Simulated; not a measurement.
**The cluster ZnH2O2: one molecule under many settings**

Aim: run the cluster ZnH2O2 under a spread of inputs, and see what each costs and gives.

The runs use an electronic-structure code, Gaussian basis; the settings change from run to run.

1 further run of the same task is left out (set aside as unsound or not needed). Runs told in other sessions of the task aren't counted.

**1. The geometry**

The geometry comes from an earlier relaxation with PBE-D4 in a triple-zeta def2 set; it is a stationary point.

5 atoms, charge 0, spin multiplicity 1.

Atoms are counted from 1 here; the program's logs count them from 0.

Bond lengths: Zn1–O2 1.779 Å, Zn1–O3 1.780 Å, O2–H4 0.972 Å, O3–H5 0.972 Å. Angles: O2–Zn1–O3 173.6°, Zn1–O2–H4 112.4°, Zn1–O3–H5 112.2°.

**2. r2SCAN/def2-SVP**

This run has finite nuclei, D3(BJ) with three-body dispersion.

File in.yaml:

```yaml
crystal:
  periodic: [false, false, false]
  atoms:
    - {symbol: Zn, position_ang: [-0.013662, 0.008331, -0.179099]}
    - {symbol: O, position_ang: [0.409833, 1.736070, -0.225271]}
    - {symbol: O, position_ang: [-0.457081, -1.708536, -0.329930]}
    - {symbol: H, position_ang: [1.142420, 1.953143, 0.374741]}
    - {symbol: H, position_ang: [-1.081520, -1.989009, 0.359559]}
basis:
  gaussian: {orbitals: def2-SVP, nuclear_model: gaussian}
hamiltonian: {xc: {name: r2SCAN}, dispersion: d3bjatm}
scf: {omitted_lower_state_checks: [starts]}
output: {forces: true}
```

On the command line:

```sh
dft run in.yaml --threads 4 --pin off --events-out ev --progress --plain --max-ram 3916MiB
```

The log of the run:

```text
Functional definition: r2SCAN
  name "r2SCAN"
  cite "Furness, Kaplan, Ning, Perdew & Sun, J. Phys. Chem. Lett. 11, 8208 (2020) doi:10.1021/acs.jpclett.0c02405"
  cite "Furness, Kaplan, Ning, Perdew & Sun, J. Phys. Chem. Lett. 11, 9248 (2020) doi:10.1021/acs.jpclett.0c03077"
  parent r2scan
  parameter k0 = 0.174
  parameter k1 = 0.065
  parameter a1 = 4.9479
  exchange = r2scan_x(k0 = k0, k1 = k1, a1 = a1)
  correlation = r2scan_c
these checks for a lower state are left out or cut short: starts
760 factors; their error is unknown
mean field evaluation 1: about -52521.3434 eV, gradient 8.6e1 eV
mean field evaluation 2: about -52443.7763 eV, gradient 2.0e2 eV
mean field evaluation 4: about -52534.1211 eV, gradient 7.8e0 eV
mean field evaluation 8: about -52534.1736 eV, gradient 9.1e-2 eV
mean field -52534.17359596 eV, -1930.5952707097 hartree, gradient 1.0e-5 eV, S^2 0.000000; 0 other end points of the search recorded, 0 dependent functions left out
the calculation of the forces begins
reference -52534.17361109 eV, -1930.5952712658 hartree; 24, 24 occupied and 45, 45 virtual orbitals, 760 factors
Total energy: -52534.18741662 eV, -1930.5957786098 hartree
Atom 0 at    -0.013662     0.008331    -0.179099 Å, force    -0.006858     0.003684    -0.050826 eV/Å
Atom 1 at     0.409833     1.736070    -0.225271 Å, force     0.114137    -0.318453     0.188593 eV/Å
Atom 2 at    -0.457081    -1.708536    -0.329930 Å, force    -0.077494     0.298189     0.239993 eV/Å
Atom 3 at     1.142420     1.953143     0.374741 Å, force    -0.199307    -0.049991    -0.175138 eV/Å
Atom 4 at    -1.081520    -1.989009     0.359559 Å, force     0.169524     0.066570    -0.202623 eV/Å
Dipole moment:     0.039266    -0.022561     0.451610 e Å
Checks for a lower state left out: starts
```

Run time: 1.4 s. Hardware: 4 threads of Arm Neoverse V1, shared host.

Largest force 0.391 eV/Å, dipole 2.18 D.

**3. wB97X-V/def2-SVPD**

Set apart from the defaults: unrestricted orbitals, coordinates scaled by 1.05, finite nuclei.

File in.yaml:

```yaml
crystal:
  periodic: [false, false, false]
  atoms:
    - {symbol: Zn, position_ang: [-0.014345, 0.008748, -0.188054]}
    - {symbol: O, position_ang: [0.430324, 1.822874, -0.236534]}
    - {symbol: O, position_ang: [-0.479935, -1.793962, -0.346427]}
    - {symbol: H, position_ang: [1.199541, 2.050800, 0.393478]}
    - {symbol: H, position_ang: [-1.135596, -2.088459, 0.377537]}
basis:
  gaussian: {orbitals: def2-SVPD, nuclear_model: gaussian}
magnetization: {spin_polarized: true, initial_magnetization: 0}
hamiltonian: {xc: {name: wB97X-V}}
output: {forces: true}
```

The command is unchanged.

The log of the run:

```text
Functional definition: wB97X-V
  name "wB97X-V"
  cite "Mardirossian & Head-Gordon, Phys. Chem. Chem. Phys. 16, 9904 (2014) doi:10.1039/C3CP54374A"
  cite "Becke, J. Chem. Phys. 107, 8554 (1997) doi:10.1063/1.475007"
  cite "Vydrov & Van Voorhis, J. Chem. Phys. 133, 244103 (2010) doi:10.1063/1.3521275"
  parameter omega = 0.3/bohr
  parameter cx = 0.167
  parameter cx1 = 0.603
  parameter cx2 = 1.194
  parameter css0 = 0.556
  parameter css1 = -0.257
  parameter cos0 = 1.219
  parameter cos1 = -1.850
  parameter b = 6.0
  parameter c = 0.01
  exchange = spin_sum(e_x_unif_sr(omega)*poly(b97_u_x, 1 - cx, cx1, cx2)) + cx*exact_x_sr(omega) + exact_x_lr(omega)
  correlation = spin_sum(e_c_pw_same_spin*poly(b97_u_same, css0, css1))
      + integral(e_c_pw_opposite_spin*poly(b97_u_opposite, cos0, cos1)) + vv10(b, c)
915 factors; integrals over basis functions are off by at most 1.1e-3 eV
250 factors; integrals over basis functions are off by at most 2.2e-5 eV
mean field evaluation 1: about -52522.4213 eV, gradient 5.0e1 eV
mean field evaluation 2: about -52514.1896 eV, gradient 7.1e1 eV
mean field evaluation 4: about -52531.3772 eV, gradient 4.1e-1 eV
mean field evaluation 8: about -52531.4377 eV, gradient 1.1e-1 eV
mean field evaluation 16: about -52531.4378 eV, gradient 3.8e-5 eV
mean field -52531.43775565 eV, -1930.4947304328 hartree, gradient 3.8e-5 eV, S^2 0.000000; 0 other end points of the search recorded, 0 dependent functions left out
the calculation of the forces begins
reference -52531.43775343 eV, -1930.4947303511 hartree; 24, 24 occupied and 72, 72 virtual orbitals, 915 factors
Total energy: -52531.43775343 eV, -1930.4947303511 hartree
Atom 0 at    -0.014345     0.008748    -0.188054 Å, force    -0.025117     0.014094    -0.246015 eV/Å
Atom 1 at     0.430324     1.822874    -0.236534 Å, force     1.506394    -1.003866     1.618194 eV/Å
Atom 2 at    -0.479935    -1.793962    -0.346427 Å, force    -1.203957     0.828904     1.945761 eV/Å
Atom 3 at     1.199541     2.050800     0.393478 Å, force    -1.869763    -0.531863    -1.542902 eV/Å
Atom 4 at    -1.135596    -2.088459     0.377537 Å, force     1.592443     0.692731    -1.775037 eV/Å
Dipole moment:     0.038558    -0.022133     0.440127 e Å
```

Run time: 7 s. Hardware: 4 threads of Arm Neoverse V1, shared host.

Largest force 2.483 eV/Å, dipole 2.12 D, ⟨S²⟩ 0.000.

**4. wPBEh/cc-pVDZ**

Set apart from the defaults: coordinates scaled by 0.96, finite nuclei, a point charge of 1.00 e beside it, high accuracy.

File in.yaml:

```yaml
crystal:
  periodic: [false, false, false]
  atoms:
    - {symbol: Zn, position_ang: [-0.013115, 0.007998, -0.171935]}
    - {symbol: O, position_ang: [0.393439, 1.666628, -0.216260]}
    - {symbol: O, position_ang: [-0.438798, -1.640194, -0.316733]}
    - {symbol: H, position_ang: [1.096723, 1.875017, 0.359751]}
    - {symbol: H, position_ang: [-1.038259, -1.909449, 0.345176]}
basis:
  gaussian: {orbitals: cc-pVDZ, nuclear_model: gaussian, point_charges: [{charge: 1.00, position_ang: [4.450, -0.705, 0.051]}]}
hamiltonian: {xc: {name: wPBEh}}
accuracy: high
output: {forces: true}
```

Same command.

The log of the run:

```text
Functional definition: wPBEh
  name "wPBEh"
  cite "Heyd, Scuseria & Ernzerhof, J. Chem. Phys. 118, 8207 (2003) doi:10.1063/1.1564060"
  cite "Krukau, Vydrov, Izmaylov & Scuseria, J. Chem. Phys. 125, 224106 (2006) doi:10.1063/1.2404663"
  cite "Heyd & Scuseria, J. Chem. Phys. 120, 7274 (2004) doi:10.1063/1.1668634"
  cite "Ernzerhof & Perdew, J. Chem. Phys. 109, 3313 (1998) doi:10.1063/1.476928"
  cite "Perdew, Burke & Ernzerhof, Phys. Rev. Lett. 77, 3865 (1996) doi:10.1103/PhysRevLett.77.3865"
  parent pbe
  parameter a = 0.25
  parameter omega = 0.11/bohr
  exchange = wpbe_x - a*pbe_x_sr(omega) + a*exact_x_sr(omega)
  correlation = pbe_c
1745 factors; integrals over basis functions are off by at most 1.5e-8 eV
83 factors; integrals over basis functions are off by at most 1.5e-9 eV
mean field evaluation 1: about -52526.4882 eV, gradient 8.2e1 eV
mean field evaluation 2: about -52479.0876 eV, gradient 1.8e2 eV
mean field evaluation 4: about -52537.0669 eV, gradient 7.5e0 eV
mean field evaluation 8: about -52537.3572 eV, gradient 8.2e-1 eV
mean field evaluation 16: about -52537.3589 eV, gradient 2.8e-5 eV
mean field -52537.35893417 eV, -1930.7123297297 hartree, gradient 2.9e-8 eV, S^2 0.000000; 0 other end points of the search recorded, 0 dependent functions left out
the calculation of the forces begins
reference -52537.35893845 eV, -1930.7123298870 hartree; 24, 24 occupied and 57, 57 virtual orbitals, 1745 factors
Total energy: -52537.35893845 eV, -1930.7123298870 hartree
Atom 0 at    -0.013115     0.007998    -0.171935 Å, force    -0.442521     0.011897    -0.068595 eV/Å
Atom 1 at     0.393439     1.666628    -0.216260 Å, force    -0.637167     0.760139    -1.120798 eV/Å
Atom 2 at    -0.438798    -1.640194    -0.316733 Å, force     1.080089    -0.731619    -1.307768 eV/Å
Atom 3 at     1.096723     1.875017     0.359751 Å, force     1.260959     0.750911     1.223235 eV/Å
Atom 4 at    -1.038259    -1.909449     0.345176 Å, force    -1.286215    -0.736786     1.323115 eV/Å
Dipole moment:    -0.104357    -0.002588     0.419853 e Å
```

Run time: 6 s. Hardware: 4 threads of Arm Neoverse V1, shared host.

Largest force 1.987 eV/Å, dipole 2.08 D.

**5. B97/def2-SVPD**

This run has charge -1, multiplicity 2, the search for lower states set to light.

File in.yaml:

```yaml
crystal:
  periodic: [false, false, false]
  atoms:
    - {symbol: Zn, position_ang: [-0.013662, 0.008331, -0.179099]}
    - {symbol: O, position_ang: [0.409833, 1.736070, -0.225271]}
    - {symbol: O, position_ang: [-0.457081, -1.708536, -0.329930]}
    - {symbol: H, position_ang: [1.142420, 1.953143, 0.374741]}
    - {symbol: H, position_ang: [-1.081520, -1.989009, 0.359559]}
basis:
  gaussian: {orbitals: def2-SVPD}
total_charge: -1
magnetization: {spin_polarized: true, initial_magnetization: 1}
hamiltonian: {xc: {name: B97}}
scf: {lower_state_search: light}
output: {forces: true}
```

The command is unchanged.

The log of the run:

```text
Functional definition: B97
  name "B97"
  cite "Becke, J. Chem. Phys. 107, 8554 (1997) doi:10.1063/1.475007"
  parameter cx = 0.1943
  parameter cx0 = 0.8094
  parameter cx1 = 0.5073
  parameter cx2 = 0.7481
  parameter css0 = 0.1737
  parameter css1 = 2.3487
  parameter css2 = -2.4868
  parameter cos0 = 0.9454
  parameter cos1 = 0.7471
  parameter cos2 = -4.5961
  exchange = spin_sum(e_x_unif_s*poly(b97_u_x, cx0, cx1, cx2)) + cx*exact_x
  correlation = spin_sum(e_c_pw_same_spin*poly(b97_u_same, css0, css1, css2))
      + integral(e_c_pw_opposite_spin*poly(b97_u_opposite, cos0, cos1, cos2))
915 factors; integrals over basis functions are off by at most 1.0e-3 eV
mean field evaluation 1: about -52530.8020 eV, gradient 3.1e1 eV
mean field evaluation 2: about -52523.7825 eV, gradient 5.6e1 eV
mean field evaluation 4: about -52533.5617 eV, gradient 1.3e0 eV
mean field evaluation 8: about -52533.6594 eV, gradient 4.8e-2 eV
mean field evaluation 16: about -52533.6597 eV, gradient 3.9e-4 eV
mean field -52533.65965314 eV, -1930.5763836593 hartree, gradient 1.2e-5 eV, S^2 0.751013; 4 other end points of the search recorded, 0 dependent functions left out
the calculation of the forces begins
reference -52533.65969619 eV, -1930.5763852416 hartree; 25, 24 occupied and 71, 72 virtual orbitals, 915 factors
Total energy: -52533.65969619 eV, -1930.5763852416 hartree
Atom 0 at    -0.013662     0.008331    -0.179099 Å, force     0.069270    -0.040059     0.737512 eV/Å
Atom 1 at     0.409833     1.736070    -0.225271 Å, force     0.476690     1.721656    -0.268376 eV/Å
Atom 2 at    -0.457081    -1.708536    -0.329930 Å, force    -0.538124    -1.683958    -0.355257 eV/Å
Atom 3 at     1.142420     1.953143     0.374741 Å, force    -0.117049    -0.077152    -0.050505 eV/Å
Atom 4 at    -1.081520    -1.989009     0.359559 Å, force     0.109213     0.079513    -0.063374 eV/Å
Dipole moment:    -0.014222     0.008498    -0.146187 e Å
```

Wall time 6.5 s (4 threads of Arm Neoverse V1, shared host).

Largest force 1.806 eV/Å, ⟨S²⟩ 0.751.

**6. The runs in one table**

| level | charge | multiplicity | geometry | functions | energy (eV) | time |
| --- | --- | --- | --- | --- | --- | --- |
| r2SCAN/def2-SVP | 0 | 1 | relaxed | 69 | -52534.187 | 1.4 s |
| wB97X-V/def2-SVPD | 0 | 1 | scaled | 96 | -52531.438 | 7 s |
| wPBEh/cc-pVDZ | 0 | 1 | scaled, point charge | 81 | -52537.359 | 6 s |
| B97/def2-SVPD | -1 | 2 | relaxed | 96 | -52533.660 | 6.5 s |

**7. Outcome**

| quantity | value |
| --- | --- |
| runs | 4 |
| quickest | r2SCAN/def2-SVP, 1.4 s |
| slowest | wB97X-V/def2-SVPD, 7 s |

**Reading.** The runs differ in state or geometry as well as level, so their energies can't be set against each other. Run time spans a factor of 5, from r2SCAN/def2-SVP to wB97X-V/def2-SVPD. The jobs differ in tasks and options as well as level. At the PBE-D4/def2-TZVP geometry and in the same state, the sound runs without point charges leave forces up to 0.39 eV/Å (r2SCAN/def2-SVP), against 2.5 eV/Å where the atoms were moved.
